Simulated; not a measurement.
# Ti3C2: a stacking-fault curve, part 2 of 2

The task, for Ti3C2: slide the crystal rigidly across a (0 0 1) plane.

DFT PBEsol, scalar-relativistic, plane waves, PAW. The steps go on from the part before.

### Step 8. Results of the scan

The scan, with free energies counted from the undisturbed cell:

| f | γ (mJ/m²) | shear traction (GPa) |
| --- | --- | --- |
| 0.000 | 0 | 0.0 |
| 0.100 | 727 | 47.9 |
| 0.200 | 2880 | 91.4 |
| 0.300 | 5879 | 95.0 |
| 0.400 | 8415 | 66.7 |

Not run, since symmetry makes them alike: 0.600 repeats 0.400, 0.800 repeats 0.200. Energy, pressure and gap are the same there.

### Step 9. Next: a stacking-fault curve

The cut lies on the cell's a–b face, a (0 0 1) plane of area 8.01 Å², between layers 1.28 Å apart (Ti below, C above); the cell is 15.0 Å thick. The cut runs through bonds; the cell's widest gap between layers lies elsewhere, and sliding there would cost far less. Vector c is tilted by f times 1·a + 1·b (length 5.269 Å) with the atoms' Cartesian places fixed: one unrelaxed fault per cell.

### Step 10. f = 0.167

input.yaml reads:

```yaml
crystal:
  lattice:
    - [-3.0420899207, 0.0, 0.0]
    - [-1.5210449603, -2.6345271519, 0.0]
    - [-0.7606745847, -0.4391756762, 14.984649396]
  atoms:
    - { symbol: Ti, position: [0.2831580567, 0.2831580567, 0.3009914613] }
    - { symbol: Ti, position: [0.5331413901, 0.5331413901, 0.8009914613] }
    - { symbol: Ti, position: [0.5644114633, 0.5644114633, 0.6134085387] }
    - { symbol: Ti, position: [0.3144281299, 0.3144281299, 0.1134085387] }
    - { symbol: Ti, position: [-0.07621524, -0.07621524, 0.4572] }
    - { symbol: Ti, position: [-0.15956524, -0.15956524, 0.9572] }
    - { symbol: C, position: [0.6047241051, 0.6047241051, 0.3715810529] }
    - { symbol: C, position: [0.1880407718, 0.1880407718, 0.8715810529] }
    - { symbol: C, position: [0.6595287482, 0.6595287482, 0.0428189471] }
    - { symbol: C, position: [0.2428454149, 0.2428454149, 0.5428189471] }
basis:
  ecutwfc: 420
kpoints:
  mp_grid: { grid: [15, 15, 3] }
hamiltonian:
  xc: pbesol
scf:
  occupations: { method: gaussian, width: 0.15 }
output:
  forces: true
  stress: true
  eigenvalues: true
```

The run is started by

```sh
$ dft run input.yaml --threads 2 --pin off --max-ram 5120MiB --backend cpu --events-out ev --progress --plain --runs-dir out
```

Log (excerpt; [...] marks lines left out):

```text
Warning: RAYON_NUM_THREADS=2 ignored (pool sized by the plan → 2); use --threads N
[...]
Pseudopotentials: kind: paw
Pseudopotential: Ti, paw, valence charge 12, recommended cutoff 420 eV (normal), Ti.paw
Pseudopotential: C, paw, valence charge 4, recommended cutoff 420 eV (normal), C.paw
Functional definition: PBEsol
[...]
Crystal: 10 atoms, lattice volume = 120.094 Å³
Basis set: ecut = 420 eV, 2329 PW (Γ), exchange–correlation on 48×48×216 points (8 copies of the dense FFT grid, shifted against one another)
Bands: 54, of which v1, the nominal top of the filled ones, is band 44 counted from 1 (43 counted from 0)
Symmetry: 2 space group operations
Space group: Cm (ITA 8), of the structure as read, at distance tolerance 4.9e-5 Å
k-points: 184 of 675 (time reversal used)
[...]
SCF converged after 9 iterations
Free energy (F): -15833.709396 eV
[...]
E sigma→0 (E₀):  -15833.685114 eV
Entropy (-TS):   -0.048563 eV (-4.856 meV/atom)
Fermi energy:    13.781766 eV
[...]
--- Forces (eV/Å), atoms counted from 1 ---
  atom   1  Ti     0.02049864     0.01183490    -0.19723225
  atom   2  Ti    -0.26334471    -0.15204214    -0.51218583
  atom   3  Ti    -0.00916810    -0.00529320     0.13691236
  atom   4  Ti     0.73779596     0.42596670     1.53077960
  atom   5  Ti    -0.00922361    -0.00532525    -0.00331645
  atom   6  Ti    -8.52506840    -4.92195054   -12.30650775
  atom   7  C     -0.01080342    -0.00623736     0.03451820
  atom   8  C      0.05246356     0.03028985     0.19158406
[...]
--- Stress (GPa, compression-positive) ---
        7.762087       3.094665      16.699888
        3.094665       4.188676       9.641685
       16.699887       9.641684      23.851498
  P = ⅓ Tr σ = 11.9341 GPa (119.341 kbar)
--- Band table (eV; the first three rows and the last of 184) ---
[...]
```

Wall time 71 s (2 threads of AMD EPYC 7R43 (Zen 3), shared host); peak memory 1 GiB.

### Step 11. Point f = 0.333

input.yaml reads:

```yaml
crystal:
  lattice:
    - [-3.0420899207, 0.0, 0.0]
    - [-1.5210449603, -2.6345271519, 0.0]
    - [-1.5208928558, -0.8780878997, 14.984649396]
  atoms:
    - { symbol: Ti, position: [0.2330128793, 0.2330128793, 0.3009914613] }
    - { symbol: Ti, position: [0.3996962126, 0.3996962126, 0.8009914613] }
    - { symbol: Ti, position: [0.4622176007, 0.4622176007, 0.6134085387] }
    - { symbol: Ti, position: [0.2955342674, 0.2955342674, 0.1134085387] }
    - { symbol: Ti, position: [-0.15238476, -0.15238476, 0.4572] }
    - { symbol: Ti, position: [-0.31903476, -0.31903476, 0.9572] }
    - { symbol: C, position: [0.5428187017, 0.5428187017, 0.3715810529] }
    - { symbol: C, position: [0.0428353684, 0.0428353684, 0.8715810529] }
    - { symbol: C, position: [0.6523951116, 0.6523951116, 0.0428189471] }
    - { symbol: C, position: [0.1524117783, 0.1524117783, 0.5428189471] }
basis:
  ecutwfc: 420
kpoints:
  mp_grid: { grid: [15, 15, 3] }
hamiltonian:
  xc: pbesol
scf:
  occupations: { method: gaussian, width: 0.15 }
output:
  forces: true
  stress: true
  eigenvalues: true
```

The run is started by

```sh
$ dft run input.yaml --threads 2 --pin off --max-ram 5120MiB --backend cpu --events-out ev --progress --plain --runs-dir out
```

Log (excerpt; [...] marks lines left out):

```text
Warning: RAYON_NUM_THREADS=2 ignored (pool sized by the plan → 2); use --threads N
[...]
[... 4 set-up lines as earlier in the session ...]
[...]
Crystal: 10 atoms, lattice volume = 120.094 Å³
Basis set: ecut = 420 eV, 2337 PW (Γ), exchange–correlation on 48×48×216 points (8 copies of the dense FFT grid, shifted against one another)
Bands: 54, of which v1, the nominal top of the filled ones, is band 44 counted from 1 (43 counted from 0)
[... 2 set-up lines as earlier in the session ...]
k-points: 184 of 675 (time reversal used)
[...]
SCF converged after 11 iterations
Free energy (F): -15827.137163 eV
[...]
E sigma→0 (E₀):  -15827.123505 eV
Entropy (-TS):   -0.027317 eV (-2.732 meV/atom)
Fermi energy:    13.667383 eV
[...]
--- Forces (eV/Å), atoms counted from 1 ---
  atom   1  Ti    -0.00038583    -0.00022276    -0.05706187
  atom   2  Ti    -0.00019035    -0.00010990     0.28878612
  atom   3  Ti     0.00036031     0.00020802    -0.03788523
  atom   4  Ti     0.00032974     0.00019038     0.76593231
  atom   5  Ti     0.00003755     0.00002168     0.01607015
  atom   6  Ti    -0.00373654    -0.00215729   -37.08312679
  atom   7  C      0.00015887     0.00009172    -0.04315948
  atom   8  C     -0.00009443    -0.00005452    -0.40487266
[...]
--- Stress (GPa, compression-positive) ---
        3.222482       0.000561       0.006471
        0.000561       3.221834       0.003736
        0.006471       0.003736      64.284809
  P = ⅓ Tr σ = 23.5764 GPa (235.764 kbar)
--- Band table (eV; the first three rows and the last of 184) ---
[...]
```

Wall time 79 s (2 threads of AMD EPYC 7R43 (Zen 3), shared host); peak memory 1.1 GiB.

### Step 12. Point f = 0.500

input.yaml reads:

```yaml
crystal:
  lattice:
    - [-3.0420899207, 0.0, 0.0]
    - [-1.5210449603, -2.6345271519, 0.0]
    - [-2.2815674405, -1.317263576, 14.984649396]
  atoms:
    - { symbol: Ti, position: [0.1828376027, 0.1828376027, 0.3009914613] }
    - { symbol: Ti, position: [0.266170936, 0.266170936, 0.8009914613] }
    - { symbol: Ti, position: [0.3599623973, 0.3599623973, 0.6134085387] }
    - { symbol: Ti, position: [0.276629064, 0.276629064, 0.1134085387] }
    - { symbol: Ti, position: [-0.2286, -0.2286, 0.4572] }
    - { symbol: Ti, position: [-0.4786, -0.4786, 0.9572] }
    - { symbol: C, position: [0.4808761402, 0.4808761402, 0.3715810529] }
    - { symbol: C, position: [-0.1024571931, -0.1024571931, 0.8715810529] }
    - { symbol: C, position: [0.6452571931, 0.6452571931, 0.0428189471] }
    - { symbol: C, position: [0.0619238598, 0.0619238598, 0.5428189471] }
basis:
  ecutwfc: 420
kpoints:
  mp_grid: { grid: [15, 15, 3] }
hamiltonian:
  xc: pbesol
scf:
  occupations: { method: gaussian, width: 0.15 }
output:
  forces: true
  stress: true
  eigenvalues: true
  write_density: true
  write_potential: true
  elf: true
  volumetric_format: npy
```

The run is started by

```sh
$ dft run input.yaml --threads 2 --pin off --max-ram 5120MiB --backend cpu --events-out ev --progress --plain --runs-dir out
```

Log (excerpt; [...] marks lines left out):

```text
Warning: RAYON_NUM_THREADS=2 ignored (pool sized by the plan → 2); use --threads N
[...]
[... 4 set-up lines as earlier in the session ...]
[...]
Crystal: 10 atoms, lattice volume = 120.094 Å³
Basis set: ecut = 420 eV, 2335 PW (Γ), exchange–correlation on 48×48×216 points (8 copies of the dense FFT grid, shifted against one another)
Bands: 54, of which v1, the nominal top of the filled ones, is band 44 counted from 1 (43 counted from 0)
[... 2 set-up lines as earlier in the session ...]
k-points: 184 of 675 (time reversal used)
[...]
SCF converged after 10 iterations
Free energy (F): -15833.074042 eV
[...]
E sigma→0 (E₀):  -15833.045945 eV
Entropy (-TS):   -0.056195 eV (-5.620 meV/atom)
Fermi energy:    13.733025 eV
[...]
--- Forces (eV/Å), atoms counted from 1 ---
  atom   1  Ti     0.02905423     0.01677447    -0.33947031
  atom   2  Ti     0.13959524     0.08059535     0.06718279
  atom   3  Ti    -0.01478019    -0.00853335     0.06608406
  atom   4  Ti     0.70215072     0.40538690     2.59084904
  atom   5  Ti    -0.00794250    -0.00458560     0.01972492
  atom   6  Ti     6.88218825     3.97343324   -12.37956021
  atom   7  C     -0.00244653    -0.00141251     0.04638563
  atom   8  C     -0.25948479    -0.14981361    -0.69906072
[...]
--- Stress (GPa, compression-positive) ---
        8.107149       2.563072     -10.491316
        2.563072       5.147568      -6.057164
      -10.491316      -6.057164      25.823278
  P = ⅓ Tr σ = 13.0260 GPa (130.260 kbar)
--- Band table (eV; the first three rows and the last of 184) ---
[...]
```

Wall time 89 s (2 threads of AMD EPYC 7R43 (Zen 3), shared host); peak memory 1.1 GiB.

The maps below are laid out on this run's own conventional cell (a, b, c = 5.269, 3.042, 15.214 Å).

Density in a lattice plane of the grid's cell (edges 5.27 and 15.21 Å, at 0.000 of the third edge), which holds Ti and C.

Ten even steps from '0' (0.10 e/Å³) to '9' (10.01 e/Å³):
```
00049100
00000010
01000010
78000000
10000000
00000000
40000000
80000004
00001100
00200000
04910000
00000001
00001011
00039100
00001000
00000000
00041000
00192000
00000110
00002100
```
Columns run along the first of these edges and rows up along the second, over one cell in 8 and 20 even steps from the bottom left corner. Atoms in the plane (fractional): Ti at (0.48, 0.30), Ti at (0.07, 0.80), Ti at (0.97, 0.61), Ti at (0.39, 0.11), Ti at (0.23, 0.46), Ti at (0.48, 0.96), C at (0.85, 0.37), C at (0.77, 0.87), C at (0.69, 0.04), C at (0.60, 0.54).

ELF in the same plane.

Ten even steps from ' ' (0.03) to '@' (0.81):
```
--::  ##  ----++
**::..::::**##@@
--==  ::--@@==@@
====..--::**%%..
++==::++======  
  ..##%%######::
##==::==::==::==
::--::--##@@==##
......++@@  @@..
::::##::@@@@##--
..##  ==::----**
%%..::..::==@@**
@@--::..++::@@++
----  ##  ==**##
==++..--++  ====
##%%==....==##**
====..%%++..==--
::..**..**++@@**
....  ::**++==##
  ::::--++##@@--
```
Columns run along the first of these edges and rows up along the second, over one cell in 8 and 20 even steps from the bottom left corner. Atoms in the plane (fractional): Ti at (0.48, 0.30), Ti at (0.07, 0.80), Ti at (0.97, 0.61), Ti at (0.39, 0.11), Ti at (0.23, 0.46), Ti at (0.48, 0.96), C at (0.85, 0.37), C at (0.77, 0.87), C at (0.69, 0.04), C at (0.60, 0.54).

Both are smooth fields of the valence electrons: close to the nuclei they are not physical.

Outside the cores ELF peaks at 0.84 beside C, off the lines to its neighbours, 0.8 Å from C; 0.81 in the shell around C, 0.7 Å from C; 0.71 between the atoms, 2.2 Å from Ti.

### Step 13. The scan collected

All points in order; energies are free energies above the reference cell:

| f | γ (mJ/m²) | shear traction (GPa) |
| --- | --- | --- |
| 0.000 | 0 | 0.0 |
| 0.167 | 8254 | 201.7 |
| 0.333 | 21393 | 0.1 |
| 0.500 | 9524 | -156.1 |

### Step 14. Summary of results

What follows sums up all 2 parts.

| quantity | value |
| --- | --- |
| highest fault energy sampled (stacking-fault curve, step 3) | 8415 mJ/m² at f = 0.400 |
| largest shear traction sampled (stacking-fault curve, step 3) | 95.0 GPa |
| highest fault energy sampled (stacking-fault curve, step 9) | 21393 mJ/m² at f = 0.333 |
| largest shear traction sampled (stacking-fault curve, step 9) | 201.7 GPa |

What this shows: Stacking-fault curve, step 3: the highest point computed is 8415 mJ/m², at f = 0.400; the true top can lie between points. The values are for rigid blocks: relaxation normal to the plane would bring them down. Stacking-fault curve, step 9: of the points run, the one at f = 0.333 is highest, 21393 mJ/m². Nothing is relaxed, so these energies are upper bounds; letting the layers move apart would lower them. Where forces pass 15 eV/Å atoms stand far too close, the PAW spheres overlap strongly and those numbers are rough.
